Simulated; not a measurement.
# MoS2 (R3m): how far a G0W0 gap depends on its settings

How well converged is a G0W0 gap of the published phase of MoS2 (R3m)?

The runs shown are made with an electronic-structure code. G0W0, plane waves. The values are computed, spin-unpolarised, and not measurements.

## (1) The structure to begin with

The cell was relaxed beforehand with r2SCAN+rVV10.

The symmetry is R3m (No. 160, trigonal); conventional cell a = 3.175 Å, c = 18.582 Å, 18.03 Å³ an atom. Near Mo stand 6 S at 2.40 Å; near S stand 3 Mo at 2.40 Å.

The structure in full:

```cif
data_structure
_symmetry_space_group_name_H-M 'P 1'
_symmetry_Int_Tables_number 1
_cell_length_a 6.4595
_cell_length_b 6.4595
_cell_length_c 6.4595
_cell_angle_alpha 28.455
_cell_angle_beta 28.455
_cell_angle_gamma 28.455
_cell_volume 54.08
loop_
_atom_site_label
_atom_site_type_symbol
_atom_site_fract_x
_atom_site_fract_y
_atom_site_fract_z
_atom_site_occupancy
Mo1 Mo 0.00010 0.00010 0.00010 1
S1 S 0.24979 0.24979 0.24979 1
S2 S 0.41711 0.41711 0.41711 1
```

## (2) 87 empty bands, 80 eV

input.yaml

```yaml
crystal:
  lattice:
    - [1.5875903429, 0.9165957119, 6.1939280739]
    - [-1.5875903429, 0.9165957119, 6.1939280739]
    - [0.0, -1.8331914237, 6.1939280739]
  atoms:
    - { symbol: Mo, position: [9.65174e-05, 9.65174e-05, 9.65174e-05] }
    - { symbol: S, position: [0.2497906778, 0.2497906778, 0.2497906778] }
    - { symbol: S, position: [0.4171128049, 0.4171128049, 0.4171128049] }
kpoints:
  mp_grid: { grid: [6, 6, 6] }
hamiltonian:
  xc: pbe
scf:
  occupations: { method: fixed }
gw:
  n_empty_bands: 87
  ecut_chi: 80
  qp_bands: [v2, c2]
  qp_kpoints: band_edges
  screening: { model: contour_deformation }
```

On the command line:

```sh
dft run input.yaml --threads 2 --pin off --max-ram 3686MiB --backend cpu --events-out ev --progress --plain --runs-dir out
```

What it wrote:

```text
Warning: RAYON_NUM_THREADS=2 ignored (pool sized by the plan → 2); use --threads N
Engine: dft, aarch64-unknown-linux-gnu
Pseudopotentials: kind: paw
Pseudopotential: Mo, paw, valence charge 14, recommended cutoff 420 eV (normal), Mo.paw
Pseudopotential: S, paw, valence charge 6, recommended cutoff 420 eV (normal), S.paw
Functional definition: PBE
  parameter kappa = 0.804
  parameter beta = 0.06672455060314922
  exchange = pbe_x(kappa = kappa, mu = beta*pi^2/3)
  correlation = pbe_c(beta = beta)
Crystal: 3 atoms, lattice volume = 54.080 Å³
Basis set: ecut = 420 eV, 1035 PW (Γ)
Bands: 17, of which v1, the nominal top of the filled ones, is band 13 counted from 1 (12 counted from 0)
Symmetry: 6 space group operations
Space group: R3m (ITA 160), of the structure as read, at distance tolerance 3.8e-5 Å
k-points: 32 of 216 (time reversal used)
Non-local potential: Mo, projectors of the file, l = 0: 3, l = 1: 2, l = 2: 2, l = 3: 1
Non-local potential: S, projectors of the file, l = 0: 2, l = 1: 2, l = 2: 2
PAW form: soft (Blöchl's): semilocal exchange-correlation on the pseudo side does not see the compensation charge
PAW one-centre angular grid: Mo, 590 points (default); XC on 64 Gauss nodes
PAW one-centre angular grid: S, 110 points (default); XC on 64 Gauss nodes
Initial density: superposition of atomic densities (neutral atoms: chi_scale 0, normalization atom), corrected by the library's trained network
Initial wavefunctions: pseudopotential atomic-orbital guess
Functional: x = pbe(κ = 0.804, μ = 0.2195149727645171), c = pbe(β = 0.06672455060314922)
SCF iter   1: F=—  HF=-6762.769730 eV  |F-HF|=—  |Δ(HF+E_count)|=         —  Δρ=5.40e-3  dr2=3.69e-3  ethr=1.77e-3  ⟨swp⟩=4.9  Hψ=2565  notcnv=0  defer=58
preconditioner: auto → none  [insulator: Δε(μ)=0.958 eV  Ē_g=8.127 eV  n_scr=16 (ndim 8)  ℏωp=21.4 eV  f_vac=0.017  ε∞_Penn≈7.9]
SCF iter   2: F=—  HF=-6762.774360 eV  |F-HF|=—  |Δ(HF+E_count)|=   4.63e-3  Δρ=2.85e-3  dr2=1.44e-3  ethr=1.42e-5  ⟨swp⟩=2.0  Hψ=1129  notcnv=0  defer=64
SCF iter   3: F=—  HF=-6762.777208 eV  |F-HF|=—  |Δ(HF+E_count)|=   2.85e-3  Δρ=2.21e-3  dr2=7.73e-3  ethr=5.54e-6  ⟨swp⟩=3.0  Hψ=1088  notcnv=0  defer=64  recentre
SCF iter   4: F=—  HF=-6762.776365 eV  |F-HF|=—  |Δ(HF+E_count)|=   8.43e-4  Δρ=3.78e-4  dr2=1.21e-4  ethr=5.54e-6  ⟨swp⟩=2.2  Hψ=836  notcnv=0  defer=64
SCF iter   5: F=—  HF=-6762.776362 eV  |F-HF|=—  |Δ(HF+E_count)|=   2.63e-6  Δρ=1.21e-4  dr2=2.05e-5  ethr=4.65e-7  ⟨swp⟩=2.0  Hψ=753  notcnv=0  defer=19
SCF iter   6: F=—  HF=-6762.776360 eV  |F-HF|=—  |Δ(HF+E_count)|=   2.18e-6  Δρ=5.42e-5  dr2=1.06e-6  ethr=7.89e-8  ⟨swp⟩=2.2  Hψ=680  notcnv=0  defer=1
SCF iter   7: F=-6762.776361 eV  HF=-6762.776361 eV  |F-HF|=9.31e-8  |Δ(HF+E_count)|=   9.28e-7  Δρ=1.41e-5  dr2=7.90e-8  ethr=3.85e-10  ⟨swp⟩=3.2  Hψ=2175  notcnv=0
SCF 1 converged in 7 iterations: F = -6762.776361 eV  dr2 = 7.90e-8
NSCF: frozen V_eff on 32 k-points
G₀W₀ screening: q 1/32
G₀W₀ screening: q 2/32 (q-point 6)
G₀W₀ screening: q 3/32 (q-point 7)
G₀W₀ screening: q 4/32 (q-point 8)
G₀W₀ screening: q 5/32 (q-point 11)
G₀W₀ screening: q 6/32 (q-point 20)
G₀W₀ screening: q 7/32 (q-point 21)
G₀W₀ screening: q 8/32 (q-point 22)
G₀W₀ screening: q 9/32 (q-point 24)
G₀W₀ screening: q 10/32 (q-point 2)
G₀W₀ screening: q 11/32 (q-point 3)
G₀W₀ screening: q 12/32 (q-point 5)
G₀W₀ screening: q 13/32 (q-point 9)
G₀W₀ screening: q 14/32 (q-point 10)
G₀W₀ screening: q 15/32 (q-point 12)
G₀W₀ screening: q 16/32 (q-point 15)
G₀W₀ screening: q 17/32 (q-point 16)
G₀W₀ screening: q 18/32 (q-point 17)
G₀W₀ screening: q 19/32 (q-point 18)
G₀W₀ screening: q 20/32 (q-point 19)
G₀W₀ screening: q 21/32 (q-point 23)
G₀W₀ screening: q 22/32 (q-point 25)
G₀W₀ screening: q 23/32 (q-point 26)
G₀W₀ screening: q 24/32 (q-point 28)
G₀W₀ screening: q 25/32 (q-point 29)
G₀W₀ screening: q 26/32 (q-point 30)
G₀W₀ screening: q 27/32 (q-point 31)
G₀W₀ screening: q 28/32 (q-point 4)
G₀W₀ screening: q 29/32 (q-point 13)
G₀W₀ screening: q 30/32 (q-point 14)
G₀W₀ screening: q 31/32 (q-point 27)
G₀W₀ screening: q 32/32
G₀W₀ self-energy: k 1/17
G₀W₀ self-energy: k 2/17
G₀W₀ self-energy: k 3/17
G₀W₀ self-energy: k 4/17
G₀W₀ self-energy: k 5/17
G₀W₀ self-energy: k 6/17
G₀W₀ self-energy: k 7/17
G₀W₀ self-energy: k 8/17
G₀W₀ self-energy: k 9/17
G₀W₀ self-energy: k 10/17
G₀W₀ self-energy: k 11/17
G₀W₀ self-energy: k 12/17
G₀W₀ self-energy: k 13/17
G₀W₀ self-energy: k 14/17
G₀W₀ self-energy: k 15/17
G₀W₀ self-energy: k 16/17
G₀W₀ self-energy: k 17/17
NSCF: frozen V_eff on 1 k-points
NSCF: frozen V_eff on 1 k-points
NSCF: frozen V_eff on 1 k-points
SCF converged after 7 iterations
Free energy (F): -6762.776361 eV
Harris-Foulkes:  -6762.776361 eV  (|F-HF|=9.31e-8)
Internal energy: -6762.776361 eV  (E = F + TS)
E sigma→0 (E₀):  -6762.776361 eV
Fermi energy:    10.780566 eV
--- Per-component energies (eV) ---
  E_band       = -160.220291
  E_kinetic    = 656.278440
  E_local      = -1998.920654  (includes V_loc(G=0)·N_el)
  E_nonlocal   = 199.214618
  E_hartree    = 770.880644
  E_xc         = -378.628822
  E_vxc        = -405.176107  (∫ρ·V_xc dr)
  E_paw        = -4401.552847  (= ΣΔE_a)
  E_vpaw       = -153.369093  (= ΣTr[D̂ρ^β])
  E_aug_tail   = 0.000042  (compensation charges beyond the density's cutoff)
  E_ewald      = -1610.047783
  E_smearing   = -0.000000  (= −TS)
  E_closure    = -0.000000  (closes the sum)
  Σ components = -6762.776361   (vs F -6762.776361, Δ=0.00e0)
--- Band table (eV; the first three rows and the last of 32) ---
  k-point 0: bands = ["-50.7685", "-24.9173", "-24.6987", "-24.6987", "-4.1978", "-2.5465", "3.9235", "7.4325", "7.4325", "8.5320", "8.5320", "9.5333", "9.6529", "12.8062", "12.8062", "13.1834", "13.1834"]
  k-point 1: bands = ["-50.7588", "-24.8980", "-24.7965", "-24.7210", "-3.7903", "-2.4173", "4.3704", "6.6745", "7.4385", "7.8489", "7.9727", "9.4734", "9.6862", "12.2489", "12.8061", "12.8754", "13.3873"]
  k-point 2: bands = ["-50.7394", "-24.9877", "-24.8591", "-24.7652", "-2.8340", "-2.1200", "4.6185", "5.8395", "6.1382", "7.1615", "8.7326", "8.7549", "9.0550", "12.2211", "12.3780", "13.8365", "14.0517"]
  k-point 31: bands = ["-50.7685", "-24.9174", "-24.6987", "-24.6987", "-3.9588", "-2.9456", "4.8822", "7.3517", "7.4184", "7.4184", "8.5592", "8.5592", "10.7806", "12.8952", "12.8952", "13.0588", "13.0588"]
--- G₀W₀: contour deformation, 7 samples at zero and on the imaginary axis and 2 off it, 216 q-points, 87 empty bands' worth ---
  eigenvalues of the whole cell's RPA ε∞ on this k-mesh (on a slab, of 1 + 4πα/V) = 6.0178, 15.5344, 15.5344; static W/v taken at q = 0 is 0.023621
  bands read: the sum over 100 bands ends inside a degenerate multiplet in 4 slots, whose members it reads at an even weight; the widest, k=0: bands 100 to 101 (counted from 1) at 1/2 each
  gw.qp_kpoints: band_edges: 17 of 32 stored k-points solved, in 1 pass; an edge of the gap read off the rows below is read off those points alone
    valence top: of the k-points left out ik 13 came nearest to being solved in a further pass, in band 13 (counted from 1, as in the quasiparticle table): it holds the edge there only if its correction is more favourable than any solved in that band by at least 0.484 eV; those differ by 0.253 eV
    conduction bottom: of the k-points left out ik 22 came nearest to being solved in a further pass, in band 14 (counted from 1, as in the quasiparticle table): it holds the edge there only if its correction is more favourable than any solved in that band by at least 0.509 eV; those differ by 0.275 eV
    ik  band        ε_KS         Σx   Σc(E_QP)       V_xc       Z   E_QP_lin       E_QP  E_QP is
     0    12      9.5333   -18.5165     2.2829   -16.1015  0.7472     9.4009     9.4012  root
     0    13      9.6529   -18.6252     1.2299   -17.5353  0.7332     9.7925     9.7929  root
     0    14     12.8062   -13.6983    -4.0415   -18.3907  0.7430    13.4664    13.4571  root
     0    15     12.8062   -13.6983    -4.0415   -18.3907  0.7430    13.4664    13.4571  root
     1    12      9.4734   -18.7095     1.8314   -16.8864  0.7399     9.4817     9.4817  root
     1    13      9.6862   -18.9582     1.7051   -17.3004  0.7407     9.7335     9.7335  root
     1    14     12.2489   -13.4864    -3.8460   -17.8807  0.7431    12.8032    12.7972  root
     1    15     12.8061   -14.2294    -4.0188   -18.8554  0.7285    13.4233    13.4132  root
     2    12      8.7549   -18.8187     2.4354   -16.2870  0.7329     8.6584     8.6586  root
     2    13      9.0550   -18.8657     1.5859   -17.3901  0.7311     9.1650     9.1652  root
     2    14     12.2211   -14.2633    -4.1088   -18.9963  0.7376    12.8539    12.8453  root
     2    15     12.3780   -15.4021    -4.1490   -20.2578  0.7303    13.0969    13.0847  root
     3    12      9.1669   -18.9745     2.1783   -16.7473  0.7447     9.1179     9.1180  root
     3    13      9.3489   -17.9795     1.4944   -16.4966  0.7440     9.3603     9.3603  root
     3    14     12.3644   -16.5802    -4.4721   -21.8603  0.7245    13.1894    13.1724  root
     3    15     12.7816   -15.6394    -4.6588   -21.0179  0.7174    13.5194    13.5014  root
     5    12      9.1134   -18.7776     2.3302   -16.3511  0.7403     9.0169     9.0172  root
     5    13      9.2975   -19.7365     1.5321   -18.3867  0.7306     9.4792     9.4798  root
     5    14     11.8967   -13.6783    -3.7687   -18.0136  0.7475    12.4690    12.4633  root
     5    15     12.5183   -14.9249    -4.3031   -19.9201  0.7301    13.2230    13.2105  root
     7    12      8.4514   -19.3185     2.6518   -16.5775  0.7256     8.3620     8.3622  root
     7    13      9.5643   -19.2424     1.2471   -18.1701  0.7385     9.7385     9.7390  root
     7    14     12.1172   -15.0326    -3.9336   -19.6161  0.7368    12.7760    12.7671  root
     7    15     12.8163   -15.9438    -4.7516   -21.4546  0.7171    13.5952    13.5756  root
     8    12      9.2524   -19.0818     2.1791   -16.8647  0.7392     9.2144     9.2144  root
     8    13      9.2911   -19.6660     1.6248   -18.1941  0.7321     9.4435     9.4440  root
     8    14     11.7350   -13.4083    -3.6757   -17.6208  0.7499    12.2765    12.2718  root
     8    15     12.5479   -15.0668    -4.3177   -20.0770  0.7273    13.2534    13.2404  root
    10    12      8.2480   -18.9483     2.7403   -16.0797  0.7240     8.1193     8.1198  root
    10    13      9.5974   -19.3243     1.2135   -18.2980  0.7384     9.7841     9.7846  root
    10    14     12.3237   -15.6080    -4.0420   -20.3364  0.7307    13.0216    13.0101  root
    10    15     12.8933   -15.5724    -4.7355   -21.0427  0.7185    13.6465    13.6281  root
    11    12      7.9416   -19.8212     2.8948   -16.8619  0.7109     7.8769     7.8771  root
    11    13     10.0608   -19.3647     0.7072   -18.9198  0.7409    10.3224    10.3231  root
    11    14     11.7471   -16.1131    -3.6905   -20.5079  0.7369    12.4605    12.4513  root
    11    15     13.0728   -12.8636    -4.4951   -18.0071  0.7416    13.7321    13.7211  root
    12    12      8.9918   -18.7940     2.2635   -16.4574  0.7419     8.9187     8.9188  root
    12    13      9.5093   -18.0918     1.4992   -16.6017  0.7467     9.5184     9.5184  root
    12    14     12.3213   -16.6114    -4.4414   -21.8642  0.7254    13.1495    13.1328  root
    12    15     12.9002   -15.8803    -4.7376   -21.3499  0.7134    13.6524    13.6322  root
    17    12      8.6957   -19.5754     2.2520   -17.3385  0.7343     8.7108     8.7108  root
    17    13      9.0824   -18.8995     1.5986   -17.4087  0.7314     9.1900     9.1902  root
    17    14     12.1673   -14.1945    -4.0867   -18.9010  0.7386    12.7953    12.7871  root
    17    15     12.3203   -15.3516    -4.1250   -20.1822  0.7316    13.0377    13.0260  root
    19    12      8.9346   -18.5237     2.4516   -15.9268  0.7408     8.7888     8.7893  root
    19    13      9.2790   -19.7309     1.5077   -18.4145  0.7299     9.4696     9.4703  root
    19    14     12.1652   -14.1262    -3.9710   -18.7202  0.7418    12.7962    12.7882  root
    19    15     12.5282   -14.5782    -4.3284   -19.6036  0.7373    13.2370    13.2252  root
    21    12      8.3331   -19.1821     2.6936   -16.3881  0.7234     8.2324     8.2327  root
    21    13      9.5908   -19.2971     1.2338   -18.2436  0.7386     9.7707     9.7712  root
    21    14     12.1483   -15.0998    -3.9419   -19.6950  0.7361    12.8107    12.8016  root
    21    15     12.8390   -15.9187    -4.7588   -21.4350  0.7169    13.6162    13.5965  root
    24    12      7.9455   -19.8167     2.8915   -16.8603  0.7112     7.8805     7.8806  root
    24    13     10.0615   -19.3683     0.7079   -18.9230  0.7409    10.3232    10.3239  root
    24    14     11.7469   -16.1131    -3.6906   -20.5080  0.7369    12.4604    12.4512  root
    24    15     13.0625   -12.8413    -4.4922   -17.9788  0.7418    13.7187    13.7078  root
    26    12      8.5524   -20.2803     1.8160   -18.6229  0.7376     8.7105     8.7110  root
    26    13     10.6596   -19.5925     0.8920   -18.9136  0.7415    10.8722    10.8727  root
    26    14     12.8663   -13.7110    -4.0773   -18.4378  0.7414    13.5254    13.5157  root
    26    15     12.8663   -13.7110    -4.0773   -18.4378  0.7414    13.5254    13.5157  root
    29    12      8.6662   -18.3698     2.3302   -15.9133  0.7396     8.5395     8.5398  root
    29    13     10.0426   -19.4924     1.1516   -18.5345  0.7386    10.2357    10.2362  root
    29    14     12.6261   -14.0126    -4.2548   -18.9595  0.7475    13.3282    13.3181  root
    29    15     12.6441   -14.1272    -3.8903   -18.6164  0.7329    13.2518    13.2429  root
    31    12      8.5592   -20.2847     1.8061   -18.6392  0.7377     8.7193     8.7198  root
    31    13     10.7806   -19.7439     0.7783   -19.2047  0.7409    11.0192    11.0198  root
    31    14     12.8952   -13.6944    -4.1071   -18.4523  0.7411    13.5558    13.5460  root
    31    15     12.8952   -13.6944    -4.1071   -18.4523  0.7411    13.5558    13.5460  root
```

It took 4.9 min on 2 threads of Arm Neoverse V1, shared host; peak memory 0.45 GiB.

With 87 empty bands and 80 eV for the screening, the 6×6×6 mesh shows 0.95 eV for PBE and 1.25 eV for the quasiparticles (+0.30 eV). The renormalisation factors Z of the two edge bands lie between 0.72 and 0.75.

## (3) 203 empty bands, 140 eV

input.yaml, as its differences from that of step 2:

```diff
@@ -16,4 +16,4 @@
 gw:
-  n_empty_bands: 87
-  ecut_chi: 80
+  n_empty_bands: 203
+  ecut_chi: 140
   qp_bands: [v2, c2]
```

On the command line:

```sh
dft run input.yaml --threads 2 --pin off --max-ram 3686MiB --backend cpu --events-out ev --progress --plain --runs-dir out
```

What it wrote, cut to the lines that bear on the results:

```text
Warning: RAYON_NUM_THREADS=2 ignored (pool sized by the plan → 2); use --threads N
[...]
Pseudopotentials: kind: paw
Pseudopotential: Mo, paw, valence charge 14, recommended cutoff 420 eV (normal), Mo.paw
Pseudopotential: S, paw, valence charge 6, recommended cutoff 420 eV (normal), S.paw
Functional definition: PBE
[...]
Crystal: 3 atoms, lattice volume = 54.080 Å³
Basis set: ecut = 420 eV, 1035 PW (Γ)
Bands: 17, of which v1, the nominal top of the filled ones, is band 13 counted from 1 (12 counted from 0)
Symmetry: 6 space group operations
Space group: R3m (ITA 160), of the structure as read, at distance tolerance 3.8e-5 Å
k-points: 32 of 216 (time reversal used)
[...]
SCF iter   1: F=—  HF=-6762.769730 eV  |F-HF|=—  |Δ(HF+E_count)|=         —  Δρ=5.40e-3  dr2=3.69e-3  ethr=1.77e-3  ⟨swp⟩=4.9  Hψ=2565  notcnv=0  defer=58
[...]
    26    12      8.5524   -20.2803     1.5138   -18.6229  0.7346     8.4084     8.4088  root
    26    13     10.6596   -19.5925     0.5959   -18.9136  0.7365    10.5766    10.5767  root
    26    14     12.8663   -13.7110    -4.3607   -18.4378  0.7379    13.2351    13.2324  root
    26    15     12.8663   -13.7110    -4.3607   -18.4378  0.7379    13.2351    13.2324  root
    29    12      8.6662   -18.3698     2.0566   -15.9133  0.7368     8.2626     8.2663  root
    29    13     10.0426   -19.4924     0.8714   -18.5345  0.7342     9.9560     9.9561  root
    29    14     12.6261   -14.0126    -4.5305   -18.9595  0.7439    13.0457    13.0424  root
    29    15     12.6441   -14.1272    -4.1723   -18.6164  0.7285    12.9633    12.9610  root
    31    12      8.5592   -20.2847     1.5036   -18.6392  0.7347     8.4169     8.4173  root
    31    13     10.7806   -19.7439     0.4793   -19.2047  0.7357    10.7207    10.7208  root
    31    14     12.8952   -13.6944    -4.3911   -18.4523  0.7376    13.2648    13.2620  root
    31    15     12.8952   -13.6944    -4.3911   -18.4523  0.7376    13.2648    13.2620  root
```

Wall time 17 min (2 threads of Arm Neoverse V1, shared host); peak memory 0.72 GiB.

On its 6×6×6 mesh the gap goes from 0.95 eV (PBE) to 1.30 eV, a shift of +0.35 eV, with 203 empty bands and a screening cutoff of 140 eV. The renormalisation factors Z of the two edge bands lie between 0.72 and 0.75.

## (4) 373 empty bands, 210 eV

input.yaml, as its differences from that of step 3:

```diff
@@ -16,4 +16,4 @@
 gw:
-  n_empty_bands: 203
-  ecut_chi: 140
+  n_empty_bands: 373
+  ecut_chi: 210
   qp_bands: [v2, c2]
```

On the command line:

```sh
dft run input.yaml --threads 2 --pin off --max-ram 3686MiB --backend cpu --events-out ev --progress --plain --runs-dir out
```

What it wrote:

```text
Warning: RAYON_NUM_THREADS=2 ignored (pool sized by the plan → 2); use --threads N
Engine: dft, aarch64-unknown-linux-gnu
Pseudopotentials: kind: paw
Pseudopotential: Mo, paw, valence charge 14, recommended cutoff 420 eV (normal), Mo.paw
Pseudopotential: S, paw, valence charge 6, recommended cutoff 420 eV (normal), S.paw
Functional definition: PBE
  parameter kappa = 0.804
  parameter beta = 0.06672455060314922
  exchange = pbe_x(kappa = kappa, mu = beta*pi^2/3)
  correlation = pbe_c(beta = beta)
Crystal: 3 atoms, lattice volume = 54.080 Å³
Basis set: ecut = 420 eV, 1035 PW (Γ)
Bands: 17, of which v1, the nominal top of the filled ones, is band 13 counted from 1 (12 counted from 0)
Symmetry: 6 space group operations
Space group: R3m (ITA 160), of the structure as read, at distance tolerance 3.8e-5 Å
k-points: 32 of 216 (time reversal used)
Non-local potential: Mo, projectors of the file, l = 0: 3, l = 1: 2, l = 2: 2, l = 3: 1
Non-local potential: S, projectors of the file, l = 0: 2, l = 1: 2, l = 2: 2
PAW form: soft (Blöchl's): semilocal exchange-correlation on the pseudo side does not see the compensation charge
PAW one-centre angular grid: Mo, 590 points (default); XC on 64 Gauss nodes
PAW one-centre angular grid: S, 110 points (default); XC on 64 Gauss nodes
Initial density: superposition of atomic densities (neutral atoms: chi_scale 0, normalization atom), corrected by the library's trained network
Initial wavefunctions: pseudopotential atomic-orbital guess
Functional: x = pbe(κ = 0.804, μ = 0.2195149727645171), c = pbe(β = 0.06672455060314922)
SCF iter   1: F=—  HF=-6762.769730 eV  |F-HF|=—  |Δ(HF+E_count)|=         —  Δρ=5.40e-3  dr2=3.69e-3  ethr=1.77e-3  ⟨swp⟩=4.9  Hψ=2565  notcnv=0  defer=58
preconditioner: auto → none  [insulator: Δε(μ)=0.958 eV  Ē_g=8.127 eV  n_scr=16 (ndim 8)  ℏωp=21.4 eV  f_vac=0.017  ε∞_Penn≈7.9]
SCF iter   2: F=—  HF=-6762.774360 eV  |F-HF|=—  |Δ(HF+E_count)|=   4.63e-3  Δρ=2.85e-3  dr2=1.44e-3  ethr=1.42e-5  ⟨swp⟩=2.0  Hψ=1129  notcnv=0  defer=64
SCF iter   3: F=—  HF=-6762.777208 eV  |F-HF|=—  |Δ(HF+E_count)|=   2.85e-3  Δρ=2.21e-3  dr2=7.73e-3  ethr=5.54e-6  ⟨swp⟩=3.0  Hψ=1088  notcnv=0  defer=64  recentre
SCF iter   4: F=—  HF=-6762.776365 eV  |F-HF|=—  |Δ(HF+E_count)|=   8.43e-4  Δρ=3.78e-4  dr2=1.21e-4  ethr=5.54e-6  ⟨swp⟩=2.2  Hψ=836  notcnv=0  defer=64
SCF iter   5: F=—  HF=-6762.776362 eV  |F-HF|=—  |Δ(HF+E_count)|=   2.63e-6  Δρ=1.21e-4  dr2=2.05e-5  ethr=4.65e-7  ⟨swp⟩=2.0  Hψ=753  notcnv=0  defer=19
SCF iter   6: F=—  HF=-6762.776360 eV  |F-HF|=—  |Δ(HF+E_count)|=   2.18e-6  Δρ=5.42e-5  dr2=1.06e-6  ethr=7.89e-8  ⟨swp⟩=2.2  Hψ=680  notcnv=0  defer=1
SCF iter   7: F=-6762.776361 eV  HF=-6762.776361 eV  |F-HF|=9.31e-8  |Δ(HF+E_count)|=   9.28e-7  Δρ=1.41e-5  dr2=7.90e-8  ethr=3.85e-10  ⟨swp⟩=3.2  Hψ=2175  notcnv=0
SCF 1 converged in 7 iterations: F = -6762.776361 eV  dr2 = 7.90e-8
NSCF: frozen V_eff on 32 k-points
G₀W₀ screening: q 1/32
G₀W₀ screening: q 2/32 (q-point 6)
G₀W₀ screening: q 3/32 (q-point 7)
G₀W₀ screening: q 4/32 (q-point 8)
G₀W₀ screening: q 5/32 (q-point 11)
G₀W₀ screening: q 6/32 (q-point 20)
G₀W₀ screening: q 7/32 (q-point 21)
G₀W₀ screening: q 8/32 (q-point 22)
```

Run time: 31 min. Hardware: 2 threads of Arm Neoverse V1, shared host.

The run was cut off at its time limit, and its values are not used.

(Part 1 of 2 ends here.)
